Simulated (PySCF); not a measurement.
# Solver options tried on LiCd

Aim: find out which solver settings change the answer for LiCd.

Method: each script names its method and basis; program: PySCF 2.14.0.

## Step 1: Starting geometry

LiCd: 2 atoms, charge 0, spin multiplicity 2.

Bond lengths: Li1–Cd2 2.551 Å.

## Step 2: The run that the others are compared with

Input file input.py:

```python
from pyscf import gto, dft

mol = gto.M(
    atom='Li 0 0 0; Cd 0 0 2.551',
    basis='sbkjc',
    ecp={'Li': 'sbkjc', 'Cd': 'sbkjc'},
    charge=0,
    spin=1,
    verbose=4,
)
mf = dft.UKS(mol, xc='bp86')
mf.kernel()
mf.mulliken_pop()
mf.dip_moment()
print('orbital energies (hartree):', [e[max(0, n-3):n+3].round(4) for e, n in zip(mf.mo_energy, mol.nelec)])
```

On the command line:

```console
> OMP_NUM_THREADS=1 python input.py
```

The log of this run is left out.

It gives: E(SCF) = -167.184004 Eh, 12 cycles, ⟨S²⟩ = 0.751, μ = 0.28 D.

The bond length is a typed value, not an optimised one.

## Step 3: Point-group symmetry on

Variant 1 changes point-group symmetry: off → on.

Edit input.py of step 2 so:

```diff
@@ -8,2 +8,3 @@
     spin=1,
+    symmetry=True,
     verbose=4,
```

On the command line:

```console
> OMP_NUM_THREADS=1 python input.py
```

What it wrote:

```text
[lines on the frontier levels of each cycle are left out]
PySCF version 2.14.0

[INPUT] verbose = 4
[INPUT] num. atoms = 2
[INPUT] num. electrons = 21
[INPUT] charge = 0
[INPUT] spin (= nelec alpha-beta = 2S) = 1
[INPUT] symmetry True subgroup None
[INPUT] Mole.unit = angstrom
[INPUT] Symbol           X                Y                Z      unit          X                Y                Z       unit  Magmom
[INPUT]  1 Li     0.000000000000   0.000000000000   0.000000000000 AA    0.000000000000   0.000000000000   0.000000000000 Bohr   0.0
[INPUT]  2 Cd     0.000000000000   0.000000000000   2.551000000000 AA    0.000000000000   0.000000000000   4.820691343765 Bohr   0.0

nuclear repulsion = 4.14878252387299
point group symmetry = Coov
symmetry origin: [0.         0.         4.53712126]
symmetry axis x: [1. 0. 0.]
symmetry axis y: [0. 1. 0.]
symmetry axis z: [0. 0. 1.]
num. orbitals of irrep A1 = 15
num. orbitals of irrep E1x = 9
num. orbitals of irrep E1y = 9
num. orbitals of irrep E2x = 3
num. orbitals of irrep E2y = 3
number of shells = 15
number of NR pGTOs = 73
number of NR cGTOs = 39
basis = sbkjc
ecp = {'Li': 'sbkjc', 'Cd': 'sbkjc'}

******** <class 'pyscf.dft.uks_symm.SymAdaptedUKS'> ********
method = SymAdaptedUKS
initial guess = minao
damping factor = 0
level_shift factor = 0
DIIS = <class 'pyscf.scf.diis.CDIIS'>
diis_start_cycle = 1
diis_space = 8
diis_damp = 0
SCF conv_tol = 1e-09
SCF conv_tol_grad = None
SCF max_cycles = 50
direct_scf = True
direct_scf_tol = 1e-13
number electrons alpha = 11  beta = 10
XC library pyscf.dft.libxc version 7.0.0
    S. Lehtola, C. Steigemann, M. J.T. Oliveira, and M. A.L. Marques.,  SoftwareX 7, 1–5 (2018)
XC functionals = bp86
    A. D. Becke.,  Phys. Rev. A 38, 3098 (1988)
    J. P. Perdew.,  Phys. Rev. B 33, 8822 (1986)
radial grids:
    Treutler-Ahlrichs [JCP 102, 346 (1995); DOI:10.1063/1.469408] (M4) radial grids

becke partition: Becke, JCP 88, 2547 (1988); DOI:10.1063/1.454033
pruning grids: <function nwchem_prune>
grids dens level: 3
symmetrized grids: True
atomic radii adjust function: <function treutler_atomic_radii_adjust>
small_rho_cutoff = 0
Freeze 0 electrons in irreps []
    21 free electrons in irreps A1 E1x E1y E2x E2y
Set gradient conv threshold to 3.16228e-05
tot grids = 36112
init E= -138.606687692404

cycle= 1 E= -123.092058869482  delta_E= 15.5  |g|= 8.26  |ddm|=    9

cycle= 2 E= -154.035814780694  delta_E= -30.9  |g|= 6.07  |ddm|= 10.9

cycle= 3 E= -166.34271841426  delta_E= -12.3  |g|= 1.11  |ddm|= 6.54
cycle= 4 E= -166.938215836429  delta_E= -0.595  |g|= 0.793  |ddm|= 3.61
cycle= 5 E= -167.173380074668  delta_E= -0.235  |g|= 0.142  |ddm|= 0.725
cycle= 6 E= -167.181617341528  delta_E= -0.00824  |g|= 0.0397  |ddm|= 0.317
cycle= 7 E= -167.183894754709  delta_E= -0.00228  |g|= 0.00697  |ddm|= 0.141
cycle= 8 E= -167.183980071932  delta_E= -8.53e-05  |g|= 0.00344  |ddm|= 0.0478
cycle= 9 E= -167.184004263765  delta_E= -2.42e-05  |g|= 0.000218  |ddm|= 0.0171
cycle= 10 E= -167.184004314064  delta_E= -5.03e-08  |g|= 4.24e-05  |ddm|= 0.00118
cycle= 11 E= -167.184004315325  delta_E= -1.26e-09  |g|= 9.03e-06  |ddm|= 0.000173
cycle= 12 E= -167.184004315521  delta_E= -1.96e-10  |g|= 5.07e-06  |ddm|= 4.92e-05
Extra cycle  E= -167.184004315523  delta_E= -2.67e-12  |g|= 4.73e-06  |ddm|= 8.04e-06
converged SCF energy = -167.184004315523  <S^2> = 0.751291  2S+1 = 2.0012906
 ** Mulliken pop       alpha | beta **
pop of  0 Li 2s        0.75963 | 0.14232
pop of  0 Li 3s        0.04397 | -0.01594
pop of  0 Li 2px       0.00200 | 0.00173
pop of  0 Li 2py       0.00200 | 0.00173
pop of  0 Li 2pz       0.12176 | 0.11300
pop of  0 Li 3px      -0.00009 | -0.00008
pop of  0 Li 3py      -0.00009 | -0.00008
pop of  0 Li 3pz       0.00820 | -0.01873
pop of  1 Cd 4s        0.41617 | 0.41560
pop of  1 Cd 5s        0.46254 | 0.45537
pop of  1 Cd 6s        0.37442 | 0.34437
pop of  1 Cd 7s        0.57129 | 0.57246
pop of  1 Cd 4px       0.55796 | 0.55798
pop of  1 Cd 4py       0.55796 | 0.55798
pop of  1 Cd 4pz       0.56305 | 0.55838
pop of  1 Cd 5px       0.01204 | 0.01203
pop of  1 Cd 5py       0.01204 | 0.01203
pop of  1 Cd 5pz       0.11020 | 0.02107
pop of  1 Cd 6px      -0.00118 | -0.00118
pop of  1 Cd 6py      -0.00118 | -0.00118
pop of  1 Cd 6pz       0.14534 | -0.01381
pop of  1 Cd 7px       0.43112 | 0.43117
pop of  1 Cd 7py       0.43112 | 0.43117
pop of  1 Cd 7pz       0.42747 | 0.43057
pop of  1 Cd 4dxy      0.57399 | 0.57460
pop of  1 Cd 4dyz      0.57092 | 0.57281
pop of  1 Cd 4dz^2     0.56899 | 0.57005
pop of  1 Cd 4dxz      0.57092 | 0.57281
pop of  1 Cd 4dx2-y2    0.57399 | 0.57460
pop of  1 Cd 5dxy      0.31758 | 0.31785
pop of  1 Cd 5dyz      0.31585 | 0.31695
pop of  1 Cd 5dz^2     0.31561 | 0.31683
pop of  1 Cd 5dxz      0.31585 | 0.31695
pop of  1 Cd 5dx2-y2    0.31758 | 0.31785
pop of  1 Cd 6dxy      0.10844 | 0.10755
pop of  1 Cd 6dyz      0.11137 | 0.10858
pop of  1 Cd 6dz^2     0.11137 | 0.10846
pop of  1 Cd 6dxz      0.11137 | 0.10858
pop of  1 Cd 6dx2-y2    0.10844 | 0.10755
In total            11.00000 | 10.00000
 ** Mulliken atomic charges   ( Nelec_alpha | Nelec_beta ) **
charge of  0Li =     -0.16132  (     0.93738      0.22395 )
charge of  1Cd =      0.16132  (    10.06262      9.77605 )
Dipole moment(X, Y, Z, Debye):  0.00000,  0.00000, -0.27951
orbital energies (hartree): [array([-0.4429, -0.2376, -0.1094, -0.0749, -0.0749, -0.0605]), array([-0.4425, -0.4425, -0.2295, -0.0766, -0.0628, -0.0628])]
```

It took 1.9 s on 1 thread of Intel Xeon Platinum 8559C, shared host.

Outcome: E(SCF) = -167.184004 Eh (no change), 12 cycles, ⟨S²⟩ = 0.751, μ = 0.28 D.

## Step 4: Smearing width 0.005 hartree

Variant 2 changes smearing width: none → 0.005 hartree.

Edit input.py of step 2 so:

```diff
@@ -1,2 +1,2 @@
-from pyscf import gto, dft
+from pyscf import gto, dft, scf
 
@@ -11,2 +11,3 @@
 mf = dft.UKS(mol, xc='bp86')
+mf = scf.addons.smearing_(mf, sigma=0.005, method='fermi')
 mf.kernel()
```

On the command line:

```console
> OMP_NUM_THREADS=1 python input.py
```

What it wrote:

```text
[... 7 set-up lines left out, the same as in an earlier log ...]
[INPUT] symmetry False subgroup None
[... 12 set-up lines left out, the same as in an earlier log ...]
******** <class 'pyscf.scf.smearing.SmearingUKS'> ********
method = SmearingUKS
[... 24 set-up lines left out, the same as in an earlier log ...]
symmetrized grids: False
[... 4 set-up lines left out, the same as in an earlier log ...]
init E= -138.606687692404
    sigma = 0.005  Optimized mu = 0.0541104009754  entropy = 4.53292429132
    Total E(T) = -123.192480201258  Free energy = -123.215144822715  E0 = -123.203812511986
cycle= 1 E= -123.192480201258  delta_E= 15.4  |g|= 15.1  |ddm|= 8.36
    sigma = 0.005  Optimized mu = -3.88702187533  entropy = 2.24934058279
    Total E(T) = -154.042156111712  Free energy = -154.053402814626  E0 = -154.047779463169
cycle= 2 E= -154.042156111712  delta_E= -30.8  |g|= 8.81  |ddm|= 9.96
    sigma = 0.005  Optimized mu = -0.680047075738  entropy = 2.28606610477
    Total E(T) = -166.468687184507  Free energy = -166.480117515031  E0 = -166.474402349769
cycle= 3 E= -166.468687184507  delta_E= -12.4  |g|=  2.1  |ddm|= 5.97
    sigma = 0.005  Optimized mu = -0.0317733290045  entropy = 1.44910550533
    Total E(T) = -166.840922414618  Free energy = -166.848167942145  E0 = -166.844545178381
cycle= 4 E= -166.840922414618  delta_E= -0.372  |g|= 1.28  |ddm|= 3.29
    sigma = 0.005  Optimized mu = -0.0687513418689  entropy = 1.50390218227
    Total E(T) = -167.14781035393  Free energy = -167.155329864841  E0 = -167.151570109386
cycle= 5 E= -167.14781035393  delta_E= -0.307  |g|= 0.376  |ddm|= 0.65
    sigma = 0.005  Optimized mu = -0.092562018206  entropy = 1.467468984
    Total E(T) = -167.173791770196  Free energy = -167.181129115116  E0 = -167.177460442656
cycle= 6 E= -167.173791770196  delta_E= -0.026  |g|= 0.0897  |ddm|= 0.219
    sigma = 0.005  Optimized mu = -0.0994428758511  entropy = 1.49937492332
    Total E(T) = -167.175194518702  Free energy = -167.182691393319  E0 = -167.178942956011
cycle= 7 E= -167.175194518702  delta_E= -0.0014  |g|= 0.0184  |ddm|= 0.118
    sigma = 0.005  Optimized mu = -0.0982867074426  entropy = 1.47980313212
    Total E(T) = -167.175513221634  Free energy = -167.182912237295  E0 = -167.179212729465
cycle= 8 E= -167.175513221634  delta_E= -0.000319  |g|= 0.00906  |ddm|= 0.0477
    sigma = 0.005  Optimized mu = -0.0983528523771  entropy = 1.48204744441
    Total E(T) = -167.175528089541  Free energy = -167.182938326763  E0 = -167.179233208152
cycle= 9 E= -167.175528089541  delta_E= -1.49e-05  |g|= 0.00152  |ddm|= 0.0131
    sigma = 0.005  Optimized mu = -0.0982712324849  entropy = 1.48097764529
    Total E(T) = -167.175535022976  Free energy = -167.182939911203  E0 = -167.17923746709
cycle= 10 E= -167.175535022976  delta_E= -6.93e-06  |g|= 4.35e-05  |ddm|= 0.00311
    sigma = 0.005  Optimized mu = -0.0982660536013  entropy = 1.48100460838
    Total E(T) = -167.175534888321  Free energy = -167.182939911363  E0 = -167.179237399842
cycle= 11 E= -167.175534888321  delta_E= 1.35e-07  |g|= 1.25e-05  |ddm|= 4.59e-05
    sigma = 0.005  Optimized mu = -0.0982669120184  entropy = 1.48101691523
    Total E(T) = -167.175534826881  Free energy = -167.182939911457  E0 = -167.179237369169
cycle= 12 E= -167.175534826881  delta_E= 6.14e-08  |g|= 3.08e-07  |ddm|= 2.51e-05
    sigma = 0.005  Optimized mu = -0.0982669444996  entropy = 1.48101673808
    Total E(T) = -167.175534827766  Free energy = -167.182939911457  E0 = -167.179237369612
cycle= 13 E= -167.175534827766  delta_E= -8.86e-10  |g|= 2.75e-08  |ddm|= 9.19e-07
    sigma = 0.005  Optimized mu = -0.0982669477025  entropy = 1.48101676467
    Total E(T) = -167.175534827634  Free energy = -167.182939911457  E0 = -167.179237369545
Extra cycle  E= -167.175534827634  delta_E= 1.33e-10  |g|= 3.16e-08  |ddm|= 1.35e-07
converged SCF energy = -167.175534827634  <S^2> = -3.5527137e-15  2S+1 = 1
 ** Mulliken pop       alpha | beta **
pop of  0 Li 2s        0.44168 | 0.44168
pop of  0 Li 3s        0.02336 | 0.02336
pop of  0 Li 2px       0.00308 | 0.00308
pop of  0 Li 2py       0.00308 | 0.00308
pop of  0 Li 2pz       0.11122 | 0.11122
pop of  0 Li 3px       0.00028 | 0.00028
pop of  0 Li 3py       0.00028 | 0.00028
pop of  0 Li 3pz       0.00079 | 0.00079
pop of  1 Cd 4s        0.41577 | 0.41577
pop of  1 Cd 5s        0.45491 | 0.45491
pop of  1 Cd 6s        0.35860 | 0.35860
pop of  1 Cd 7s        0.57206 | 0.57206
pop of  1 Cd 4px       0.55801 | 0.55801
pop of  1 Cd 4py       0.55801 | 0.55801
pop of  1 Cd 4pz       0.56085 | 0.56085
pop of  1 Cd 5px       0.01262 | 0.01262
pop of  1 Cd 5py       0.01262 | 0.01262
pop of  1 Cd 5pz       0.06761 | 0.06761
pop of  1 Cd 6px       0.00016 | 0.00016
pop of  1 Cd 6py       0.00016 | 0.00016
pop of  1 Cd 6pz       0.06147 | 0.06147
pop of  1 Cd 7px       0.43112 | 0.43112
pop of  1 Cd 7py       0.43112 | 0.43112
pop of  1 Cd 7pz       0.42894 | 0.42894
pop of  1 Cd 4dxy      0.57433 | 0.57433
pop of  1 Cd 4dyz      0.57186 | 0.57186
pop of  1 Cd 4dz^2     0.56960 | 0.56960
pop of  1 Cd 4dxz      0.57186 | 0.57186
pop of  1 Cd 4dx2-y2    0.57433 | 0.57433
pop of  1 Cd 5dxy      0.31769 | 0.31769
pop of  1 Cd 5dyz      0.31632 | 0.31632
pop of  1 Cd 5dz^2     0.31611 | 0.31611
pop of  1 Cd 5dxz      0.31632 | 0.31632
pop of  1 Cd 5dx2-y2    0.31769 | 0.31769
pop of  1 Cd 6dxy      0.10798 | 0.10798
pop of  1 Cd 6dyz      0.11003 | 0.11003
pop of  1 Cd 6dz^2     0.11004 | 0.11004
pop of  1 Cd 6dxz      0.11003 | 0.11003
pop of  1 Cd 6dx2-y2    0.10798 | 0.10798
In total            10.50000 | 10.50000
 ** Mulliken atomic charges   ( Nelec_alpha | Nelec_beta ) **
charge of  0Li =     -0.16752  (     0.58376      0.58376 )
charge of  1Cd =      0.16752  (     9.91624      9.91624 )
Dipole moment(X, Y, Z, Debye):  0.00000,  0.00000, -0.46442
orbital energies (hartree): [array([-0.442 , -0.2333, -0.0981, -0.07  , -0.07  , -0.0521]), array([-0.442 , -0.442 , -0.2333, -0.0981, -0.07  , -0.07  ])]
```

It took 2 s on 1 thread of Intel Xeon Platinum 8559C, shared host.

Result: E(SCF) = -167.175535 Eh (+0.2305 eV), 13 cycles, ⟨S²⟩ = 0.000, μ = 0.46 D.

Smearing with one chemical potential does not keep the typed spin. The energy is that at the smeared occupations, without the entropy term. Smearing with one chemical potential need not keep the typed spin, and ⟨S²⟩ has no meaning at fractional occupations.

## Step 5: Second-order solver on

Variant 3 changes second-order solver: off → on.

Edit input.py of step 2 so:

```diff
@@ -11,2 +11,3 @@
 mf = dft.UKS(mol, xc='bp86')
+mf = mf.newton()
 mf.kernel()
```

On the command line:

```console
> OMP_NUM_THREADS=1 python input.py
```

What it wrote:

```text
[... 20 set-up lines left out, the same as in an earlier log ...]
******** <class 'pyscf.soscf.newton_ah.SecondOrderUKS'> ********
method = SecondOrderUKS
[... 27 set-up lines left out, the same as in an earlier log ...]
******** <class 'pyscf.dft.uks.UKS'> Newton solver flags ********
SCF tol = 1e-09
conv_tol_grad = None
max. SCF cycles = 50
[... 2 set-up lines left out, the same as in an earlier log ...]
max_cycle_inner = 12
max_stepsize = 0.05
ah_start_tol = 1e+09
ah_level_shift = 0
ah_conv_tol = 1e-12
ah_lindep = 1e-14
ah_start_cycle = 1
ah_max_cycle = 40
ah_grad_trust_region = 2.5
kf_interval = 4
kf_trust_region = 5
canonicalization = True
Set conv_tol_grad to 3.16228e-05
[... 1 set-up line left out, the same as in an earlier log ...]
[... the frontier-level lines of each cycle are left out ...]
[... 1 set-up line left out, the same as in an earlier log ...]
[... 1 set-up line left out, the same as in an earlier log ...]
[... 1 set-up line left out, the same as in an earlier log ...]
Initial guess E= -123.092058871115  |g|= 8.26374
macro= 0  E= -147.827079696876  delta_E= -24.735  |g|= 6.73629  3 KF 15 JK
macro= 1  E= -159.157116053954  delta_E= -11.33  |g|= 3.42289  3 KF 15 JK
macro= 2  E= -163.539794589772  delta_E= -4.38268  |g|= 1.68874  3 KF 15 JK
macro= 3  E= -165.228410264221  delta_E= -1.68862  |g|= 0.992598  3 KF 15 JK
macro= 4  E= -166.150411472539  delta_E= -0.922001  |g|= 0.276582  3 KF 17 JK
macro= 5  E= -166.59838821505  delta_E= -0.447977  |g|= 0.320703  3 KF 17 JK
macro= 6  E= -166.935871924456  delta_E= -0.337484  |g|= 0.155726  3 KF 18 JK
macro= 7  E= -167.132011047328  delta_E= -0.196139  |g|= 0.123953  4 KF 20 JK
macro= 8  E= -167.156543447544  delta_E= -0.0245324  |g|= 0.000405793  6 KF 30 JK
macro= 9  E= -167.156544420221  delta_E= -9.72677e-07  |g|= 0.000446003  1 KF 5 JK
macro= 10  E= -167.156543527123  delta_E= 8.93098e-07  |g|= 0.000156082  2 KF 14 JK
macro= 11  E= -167.156500375507  delta_E= 4.31516e-05  |g|= 0.000289032  1 KF 8 JK
macro= 12  E= -167.156545513144  delta_E= -4.51376e-05  |g|= 0.000417659  4 KF 24 JK
macro= 13  E= -167.156548864307  delta_E= -3.35116e-06  |g|= 0.000945687  1 KF 5 JK
macro= 14  E= -167.178938442366  delta_E= -0.0223896  |g|= 0.0290785  4 KF 29 JK
macro= 15  E= -167.184003113701  delta_E= -0.00506467  |g|= 0.000822664  5 KF 28 JK
macro= 16  E= -167.184004315284  delta_E= -1.20158e-06  |g|= 0.000125409  2 KF 21 JK
macro= 17  E= -167.184004315284  delta_E= 5.68434e-14  |g|= 1.13725e-05  1 KF 2 JK
Canonicalize SCF orbitals
macro X = 18  E=-167.184004315284  |g|= 1.13725e-05  total 53 KF 317 JK
converged SCF energy = -167.184004315284  <S^2> = 0.751291  2S+1 = 2.0012906
 ** Mulliken pop       alpha | beta **
pop of  0 Li 2s        0.75963 | 0.14232
pop of  0 Li 3s        0.04398 | -0.01594
pop of  0 Li 2px       0.00200 | 0.00173
pop of  0 Li 2py       0.00200 | 0.00173
pop of  0 Li 2pz       0.12176 | 0.11300
pop of  0 Li 3px      -0.00009 | -0.00008
pop of  0 Li 3py      -0.00009 | -0.00008
pop of  0 Li 3pz       0.00820 | -0.01873
pop of  1 Cd 4s        0.41617 | 0.41560
pop of  1 Cd 5s        0.46254 | 0.45537
pop of  1 Cd 6s        0.37442 | 0.34437
pop of  1 Cd 7s        0.57129 | 0.57246
pop of  1 Cd 4px       0.55796 | 0.55798
pop of  1 Cd 4py       0.55796 | 0.55798
pop of  1 Cd 4pz       0.56305 | 0.55838
pop of  1 Cd 5px       0.01204 | 0.01203
pop of  1 Cd 5py       0.01204 | 0.01203
pop of  1 Cd 5pz       0.11020 | 0.02107
pop of  1 Cd 6px      -0.00118 | -0.00118
pop of  1 Cd 6py      -0.00118 | -0.00118
pop of  1 Cd 6pz       0.14533 | -0.01381
pop of  1 Cd 7px       0.43112 | 0.43117
pop of  1 Cd 7py       0.43112 | 0.43117
pop of  1 Cd 7pz       0.42747 | 0.43057
pop of  1 Cd 4dxy      0.57399 | 0.57460
pop of  1 Cd 4dyz      0.57092 | 0.57281
pop of  1 Cd 4dz^2     0.56900 | 0.57005
pop of  1 Cd 4dxz      0.57092 | 0.57282
pop of  1 Cd 4dx2-y2    0.57399 | 0.57460
pop of  1 Cd 5dxy      0.31757 | 0.31785
pop of  1 Cd 5dyz      0.31585 | 0.31695
pop of  1 Cd 5dz^2     0.31561 | 0.31683
pop of  1 Cd 5dxz      0.31585 | 0.31695
pop of  1 Cd 5dx2-y2    0.31758 | 0.31785
pop of  1 Cd 6dxy      0.10844 | 0.10755
pop of  1 Cd 6dyz      0.11137 | 0.10858
pop of  1 Cd 6dz^2     0.11137 | 0.10846
pop of  1 Cd 6dxz      0.11137 | 0.10858
pop of  1 Cd 6dx2-y2    0.10844 | 0.10755
In total            11.00000 | 10.00000
 ** Mulliken atomic charges   ( Nelec_alpha | Nelec_beta ) **
charge of  0Li =     -0.16133  (     0.93739      0.22394 )
charge of  1Cd =      0.16133  (    10.06261      9.77606 )
Dipole moment(X, Y, Z, Debye):  0.00018,  0.00010, -0.27926
orbital energies (hartree): [array([-0.4429, -0.2376, -0.1094, -0.0749, -0.0749, -0.0605]), array([-0.4425, -0.4425, -0.2295, -0.0766, -0.0628, -0.0628])]
```

Run time: 20 s. Hardware: 1 thread of Intel Xeon Platinum 8559C, shared host.

Outcome: E(SCF) = -167.184004 Eh (no change), ⟨S²⟩ = 0.751, μ = 0.28 D.

## Step 6: All runs together

```
                         run  E(SCF) (hartree)  from base (eV)    cycles  gap, α spin (eV)  dipole (D)
                        base       -167.184004               0        12              0.94        0.28
     point-group symmetry on       -167.184004          0.0000        12              0.94        0.28
smearing width 0.005 hartree       -167.175535         +0.2305        13               n/a        0.46
      second-order solver on       -167.184004          0.0000  18 macro              0.94        0.28
```

Wall time on 1 thread of Intel Xeon Platinum 8559C, shared host, start-up included: base 1.7 s; point-group symmetry on 1.9 s; smearing width 0.005 hartree 2 s; second-order solver on 20 s.

Distance from each run's final energy (log10 hartree) by cycle:

```
                         run  cycle 1  cycle 2  cycle 3  cycle 5  cycle 8  cycle 12
                        base      1.6      1.1     -0.1     -1.9     -4.6     < -11
     point-group symmetry on      1.6      1.1     -0.1     -2.0     -4.6     < -11
smearing width 0.005 hartree      1.6      1.1     -0.2     -1.6     -4.7      -9.1
      second-order solver on      1.3      0.9      0.6      0.0     -1.3      -1.6
```

What this shows: With point-group symmetry on or second-order solver on the SCF ends at the base energy. The dearest run is “second-order solver on”, at 20 s against 1.7 s.
